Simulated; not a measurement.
# Se: a listed cell, distorted in several ways

A set of self-consistent runs on Se under random distortions, further strains and shifts, swapped elements, to map its energy surface near the listed cell.

Method: DFT PBEsol, scalar-relativistic, plane waves, PAW.

1 further run of the same task is left out (it didn't finish).

**1. Starting point**

Symmetry: Im-3m, No. 229, cubic system. Conventional cell: a = 3.407 Å, b = 3.407 Å, c = 3.407 Å, α = 90.00°, β = 90.00°, γ = 90.00°. Se (site symmetry m-3m) is surrounded by 8 Se at 2.95 Å.

Structure file:

```xyz
1
Lattice="-1.7034 1.7034 1.7034 1.7034 -1.7034 1.7034 1.7034 1.7034 -1.7034" Properties=species:S:1:pos:R:3 pbc="T T T"
Se    0.0000    0.0000    0.0000
```

The structure comes from the Materials Project (structure only).

**2. One element swapped, cell strained: Se → Te, first probe**

Against the listed cell: Te takes all sites of Se, and lengths are scaled by 1.090 as a first guess of the size; strain xx, yy, zz, yz, xz, xy = -2.9, -2.9, -2.9, +0.0, +0.0, +0.0 %.

The input, input.yaml:

```yaml
crystal:
  lattice:
    - [-1.8030243851, 1.8030243851, 1.8030243851]
    - [1.8030243851, -1.8030243851, 1.8030243851]
    - [1.8030243851, 1.8030243851, -1.8030243851]
  atoms:
    - { symbol: Te, position: [0.0, 0.0, 0.0] }
basis:
  ecutwfc: 420
kpoints:
  mp_grid: { grid: [8, 8, 8] }
hamiltonian:
  xc: pbesol
scf:
  occupations: { method: gaussian, width: 0.1 }
output:
  forces: true
  stress: true
  eigenvalues: true
```

On the command line:

```bash
dft run input.yaml --threads 1 --pin off --max-ram 1331MiB --backend cpu --events-out ev --progress --plain --runs-dir out
```

What it wrote, cut to the lines that bear on the results:

```text
Warning: RAYON_NUM_THREADS=1 ignored (pool sized by the plan → 1); use --threads N
[...]
Pseudopotentials: kind: paw
Pseudopotential: Te, paw, valence charge 16, recommended cutoff 420 eV (normal), Te.paw
Functional definition: PBEsol
[...]
Crystal: 1 atoms, lattice volume = 23.446 Å³
Basis set: ecut = 420 eV, 459 PW (Γ), exchange–correlation on 48×48×48 points (8 copies of the dense FFT grid, shifted against one another)
Bands: 12, of which v1, the nominal top of the filled ones, is band 8 counted from 1 (7 counted from 0)
Symmetry: 48 space group operations
Space group: Im-3m (ITA 229), of the structure as read, at distance tolerance 2.9e-5 Å
k-points: 29 of 512
[...]
SCF iter   1: F=—  HF=-6901.201738 eV  |F-HF|=—  |Δ(HF+E_count)|=         —  Δρ=2.60e-3  dr2=4.35e-4  ethr=1.77e-3  ⟨swp⟩=5.2  Hψ=2063  notcnv=0
[...]
SCF iter   6: F=-6901.201290 eV  HF=-6901.201290 eV  |F-HF|=1.83e-8  |Δ(HF+E_count)|=   3.88e-8  Δρ=6.52e-6  dr2=1.37e-8  ethr=4.52e-10  ⟨swp⟩=3.9  Hψ=1775  notcnv=0
[...]
SCF converged after 6 iterations
Free energy (F): -6901.201290 eV
[...]
E sigma→0 (E₀):  -6901.197728 eV
Entropy (-TS):   -0.007124 eV (-7.124 meV/atom)
Fermi energy:    14.384540 eV
[...]
--- Forces (eV/Å), atoms counted from 1 ---
  atom   1  Te    -0.00000000     0.00000000     0.00000000
[...]
--- Stress (GPa, compression-positive) ---
       13.177779      -0.000000       0.000000
       -0.000000      13.177779      -0.000000
        0.000000       0.000000      13.177779
  P = ⅓ Tr σ = 13.1778 GPa (131.778 kbar)
--- Band table (eV; the first three rows and the last of 29) ---
  k-point 0: bands = ["-22.7360", "-22.7360", "-22.7360", "-22.6803", "-22.6803", "-0.9118", "18.8488", "18.8488", "18.8488", "25.5320", "25.5320", "25.5320"]
[...]
```

Wall time 1.8 s (1 thread of an x86-64 CPU, shared host); peak memory 0.29 GiB.

**3. Substitution of an element, cell strained: Se → Te**

Changes to input.yaml since step 2:

```diff
@@ -10,3 +10,3 @@
 kpoints:
-  mp_grid: { grid: [8, 8, 8] }
+  mp_grid: { grid: [16, 16, 16] }
 hamiltonian:
@@ -19 +19,6 @@
   eigenvalues: true
+  populations: true
+  write_density: true
+  write_potential: true
+  elf: true
+  volumetric_format: npy
```

On the command line:

```bash
dft run input.yaml --threads 1 --pin off --max-ram 1331MiB --backend cpu --events-out ev --progress --plain --runs-dir out
```

What it wrote, cut to the lines that bear on the results:

```text
Warning: RAYON_NUM_THREADS=1 ignored (pool sized by the plan → 1); use --threads N
[...]
[... 3 set-up lines as earlier in the session ...]
[...]
Crystal: 1 atoms, lattice volume = 23.446 Å³
Basis set: ecut = 420 eV, 459 PW (Γ), exchange–correlation on 48×48×48 points (8 copies of the dense FFT grid, shifted against one another)
Bands: 12, of which v1, the nominal top of the filled ones, is band 8 counted from 1 (7 counted from 0)
[... 2 set-up lines as earlier in the session ...]
k-points: 145 of 4096
[...]
SCF iter   1: F=—  HF=-6901.158423 eV  |F-HF|=—  |Δ(HF+E_count)|=         —  Δρ=2.36e-3  dr2=3.79e-4  ethr=1.77e-3  ⟨swp⟩=5.1  Hψ=10319  notcnv=0
[...]
SCF iter   6: F=-6901.157821 eV  HF=-6901.157821 eV  |F-HF|=7.29e-10  |Δ(HF+E_count)|=   9.44e-9  Δρ=1.99e-6  dr2=1.03e-9  ethr=6.42e-11  ⟨swp⟩=6.7  Hψ=11048  notcnv=0
[...]
SCF converged after 6 iterations
Free energy (F): -6901.157821 eV
[...]
E sigma→0 (E₀):  -6901.156410 eV
Entropy (-TS):   -0.002820 eV (-2.820 meV/atom)
Fermi energy:    14.831554 eV
[...]
--- Forces (eV/Å), atoms counted from 1 ---
  atom   1  Te     0.00000000     0.00000000     0.00000000
[...]
--- Stress (GPa, compression-positive) ---
       12.756468      -0.000000      -0.000000
        0.000000      12.756468       0.000000
       -0.000000      -0.000000      12.756468
  P = ⅓ Tr σ = 12.7565 GPa (127.565 kbar)
--- Band table (eV; the first three rows and the last of 145) ---
  k-point 0: bands = ["-22.7428", "-22.7428", "-22.7428", "-22.6876", "-22.6876", "-0.9125", "18.8471", "18.8471", "18.8471", "25.5315", "25.5315", "25.5315"]
[...]
--- Löwdin populations: 1 site ---
  site symbol       q [e]
     0     Te     15.9059
  spilling = 0.005878 (of n_electrons = 16.000000)
```

Wall time 6.6 s (1 thread of an x86-64 CPU, shared host); peak memory 0.35 GiB.

Per atom:

| atom | Löwdin electrons |
| --- | --- |
| Te1 | 15.91 |

The maps below are laid out on this run's own conventional cell (a, b, c = 3.606, 3.606, 3.606 Å).

Density in a lattice plane of the grid's cell (edges 3.61 and 3.61 Å, at 0.000 of the third edge), which holds Te.

Ten even steps from '0' (0.11 e/Å³) to '9' (17.52 e/Å³):
```
876310000000000000001367
554210000000000000001245
322100000000000000000122
110000000000000000000001
000000000000000000000000
000000000000000000000000
000000000000000000000000
000000000000000000000000
000000000000000000000000
000000000000000000000000
000000000000000000000000
000000000000000000000000
000000000000000000000000
000000000000000000000000
000000000000000000000000
110000000000000000000001
322100000000000000000122
554210000000000000001245
876310000000000000001367
986421000000000000012468
```
Columns run along the first of these edges and rows up along the second, over one cell in 24 and 20 even steps from the bottom left corner. Atoms in the plane (fractional): Te at (0.00, 0.00).

ELF in the same plane.

Ten even steps from ' ' (0.02) to '@' (0.52):
```
      ::++##@@@@@@##==::..::==##@@@@@@##++::    
    ..==**%%@@@@@@##==::..::==##@@@@@@%%**==..  
----++**%%@@@@@@@@**==::..::==**@@@@@@@@%%**++--
**##%%%%@@@@@@@@##++--::..::--++##@@@@@@@@%%%%##
@@@@@@@@@@@@@@%%**==::::..::::==**%%@@@@@@@@@@@@
@@@@@@@@@@%%##**==--::::..::::--==**##%%@@@@@@@@
%%%%%%%%##**++==--::::......::::--==++**##%%%%%%
****++++==----::::::::......::::::::----==++++**
::::::::::::::::..................::::::::::::::
................................................
::::::::::::::::..................::::::::::::::
****++++==----::::::::......::::::::----==++++**
%%%%%%%%##**++==--::::......::::--==++**##%%%%%%
@@@@@@@@@@%%##**==--::::..::::--==**##%%@@@@@@@@
@@@@@@@@@@@@@@%%**==::::..::::==**%%@@@@@@@@@@@@
**##%%%%@@@@@@@@##++--::..::--++##@@@@@@@@%%%%##
----++**%%@@@@@@@@**==::..::==**@@@@@@@@%%**++--
    ..==**%%@@@@@@##==::..::==##@@@@@@%%**==..  
      ::++##@@@@@@##==::..::==##@@@@@@##++::    
++..  ..==##@@@@@@##++::..::++##@@@@@@##==..  ..
```
Columns run along the first of these edges and rows up along the second, over one cell in 24 and 20 even steps from the bottom left corner. Atoms in the plane (fractional): Te at (0.00, 0.00).

Both are smooth fields of the valence electrons: close to the nuclei they are not physical.

Outside the cores ELF peaks at 0.54 on the Te–Te line, 1.2 Å from Te.

**4. One element swapped, cell strained: Se → O, first probe**

What differs from the listed cell: O takes all sites of Se, and lengths are scaled by 0.730 as a first guess of the size; strain xx, yy, zz, yz, xz, xy = -3.2, -3.2, -3.2, +0.0, +0.0, +0.0 %.

The input, input.yaml:

```yaml
crystal:
  lattice:
    - [-1.2038244106, 1.2038244106, 1.2038244106]
    - [1.2038244106, -1.2038244106, 1.2038244106]
    - [1.2038244106, 1.2038244106, -1.2038244106]
  atoms:
    - { symbol: O, position: [0.0, 0.0, 0.0] }
basis:
  ecutwfc: 420
kpoints:
  mp_grid: { grid: [10, 10, 10] }
hamiltonian:
  xc: pbesol
scf:
  occupations: { method: gaussian, width: 0.1 }
output:
  forces: true
  stress: true
  eigenvalues: true
```

On the command line:

```bash
dft run input.yaml --threads 1 --pin off --max-ram 1331MiB --backend cpu --events-out ev --progress --plain --runs-dir out
```

What it wrote, cut to the lines that bear on the results:

```text
[...]
SCF converged after 6 iterations
Free energy (F): -555.856528 eV
[...]
E sigma→0 (E₀):  -555.851691 eV
Entropy (-TS):   -0.009674 eV (-9.674 meV/atom)
Fermi energy:    6.942136 eV
[...]
--- Forces (eV/Å), atoms counted from 1 ---
  atom   1  O      0.00000000     0.00000000     0.00000000
[...]
--- Stress (GPa, compression-positive) ---
       11.432674      -0.000000       0.000000
       -0.000000      11.432674       0.000000
        0.000000       0.000000      11.432674
  P = ⅓ Tr σ = 11.4327 GPa (114.327 kbar)
--- Band table (eV; the first three rows and the last of 47) ---
  k-point 0: bands = ["-15.6521", "9.2457", "9.2457", "9.2457", "27.6600", "44.5626", "44.5626"]
[...]
```

Run time: 0.94 s. Hardware: 1 thread of an x86-64 CPU, shared host; peak memory 0.26 GiB.

[end of part 1 of 2]
